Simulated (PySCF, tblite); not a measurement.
**C₃F₆O: infrared bands and NMR shifts**

Aim: predict the infrared bands and NMR shifts of C₃F₆O (`O=C(C(F)(F)F)C(F)(F)F`).

The runs use tblite 0.8.0 and PySCF 2.14.0, with density-fitted response routines of our own; the level of theory stands in each step. All values are computed, except where a source is named. Atoms are numbered from 0 throughout.

## (1) The molecule as given

10 atoms, charge 0, multiplicity 1; geometry from: GFN2-xTB.

Bonds of the start (Å): O0–C1 1.18, C1–C2 1.56, C2–F3 1.33, C2–F4 1.33, C2–F5 1.33, C1–C6 1.56, C6–F7 1.33, C6–F8 1.33, C6–F9 1.33.

## (2) Infrared spectrum with GFN2-xTB

The job: settings as JSON, then the geometry in Å.

```
{"job": {"kind": "ir", "xc": "GFN2-xTB", "basis": "xTB"}, "charge": 0, "multiplicity": 1}
O      0.160697    -0.428941     1.853099
C      0.061598    -0.162492     0.703115
C      1.283313     0.136397    -0.219523
F      2.349293     0.460327     0.499791
F      1.581647    -0.945739    -0.941365
F      1.027982     1.135888    -1.061078
C     -1.304014    -0.074866    -0.046125
F     -1.676803     1.201277    -0.162571
F     -2.249194    -0.722664     0.621486
F     -1.225637    -0.594532    -1.269357
```

**Question.** This job is followed by: GIAO PBE0/pcSseg-1 NMR shielding, non-relativistic, gas phase. What will the session give for the following? strongest single infrared mode (GFN2-xTB); zero-point energy (GFN2-xTB); ¹³C shifts against TMS (PBE0/pcSseg-1, means over atoms taken as alike); ¹⁷O shifts against H2O (PBE0/pcSseg-1); ¹⁹F shifts against CFCl3 (PBE0/pcSseg-1, means over atoms taken as alike).

The runs gave:

| quantity | value |
| --- | --- |
| strongest single infrared mode (GFN2-xTB) | 1106 cm⁻¹, 515 km/mol |
| zero-point energy (GFN2-xTB) | 21.9 kcal/mol |
| ¹³C shifts against TMS (PBE0/pcSseg-1, means over atoms taken as alike) | 183.2, 123.8 ppm |
| ¹⁷O shifts against H2O (PBE0/pcSseg-1) | 673.8 ppm |
| ¹⁹F shifts against CFCl3 (PBE0/pcSseg-1, means over atoms taken as alike) | -89.7 ppm |
| measured, and computed on the same scale | F3 δ -84.6, -89.7 ppm |

In words: No mode is imaginary among the 24: a minimum at this level. The strongest single mode, at 1106 cm⁻¹, moves mainly C6 and C2. GFN2-xTB is a fitted tight-binding method: band positions and strengths are rough. Its intensities can rank the bands wrongly. C1 (ketone carbonyl carbon) lies farthest downfield among carbon, at 183.2 ppm; the double bond to the heteroatom, with no lone-pair donor beside it, deshields it most. At PBE0/pcSseg-1: The widest tensor belongs to O0: span 1288 ppm, with a paramagnetic part of -733 ppm. The one measured ¹⁹F shift is missed by -5.1 ppm (computed less measured, unscaled). Vibration, temperature and solvent are missing from the calculation, and it holds one conformer, so part of the miss against the measured shifts is not the functional's.

**Sources of the measured values.**

University of Colorado NMR facility, 19F NMR Reference Standards reports: ¹⁹F shift of F3, F4, F5, F7, F8, F9 against CFCl3 (phase not stated) -84.6 ppm.

Timing: one of the runs behind this, the PBE0/pcSseg-1 NMR shielding run (10 atoms in its input), needed 22 s of wall time on one thread (processor not recorded).
